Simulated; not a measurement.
**Sn²⁺ in [Kr] 4d10 5s2: an all-electron calculation**

Wanted: eigenvalues, radial structure and energy terms of the tin ion Sn2+.

Method: scalar-relativistic Kohn-Sham, BLYP, spin-polarised, spherical densities, finite nucleus. Code: a radial shooting solver on a logarithmic mesh, Libxc functionals.

### Step 1. The system

| Property | Result |
| --- | --- |
| element | tin (Z = 50) |
| charge | +2 |
| electrons | 48 |
| configuration | [Kr] 4d10 5s2 |
| nuclear rms radius | 4.6519 fm |

The outer shells:

Sn²⁺
```
[Kr] core
4d [↑↓][↑↓][↑↓][↑↓][↑↓]
5s [↑↓]
```

### Step 2. Self-consistent calculation

The run's settings:

```text
Z 50
configuration [Kr] 4d10 5s2 5p0 6s0 4f0 5d0
relativity scalar-relativistic
functional b88,lyp
spin polarised
nucleus finite rms 4.6519 fm
c 137.035999084
```

What does the calculation give?

The runs gave:

| quantity | value |
| --- | --- |
| total energy | -6176.90576 hartree |
| exchange-correlation share of it | 2.67 % |
| −T/E | 1.0441 |
| highest occupied level | 5s, -26.150 eV |
| most extended occupied level | 5s up, <r> = 2.22 bohr |
| radius at density 0.001 e/bohr³ | 3.69 bohr |
| maxima of the radial density | 4 |
| ionisation energy, NIST | 30.506 (exp.) eV |

What this shows: The radial density shows 4 maxima for 5 occupied principal shells; where shells overlap, one shows as a shoulder or not at all. Relativity lifts −T/E to 1.044. Minus the highest eigenvalue, 26.150 eV, is 86 % of the tabulated ionisation energy (30.506 eV); the potential of a semilocal functional falls off too fast, so its top eigenvalue is too shallow. 

**Sources of the measured values.**

From NIST: ionisation energy of Sn²⁺ 30.506 eV.

The run behind this took 0.26 s of wall time on one thread (processor not recorded).
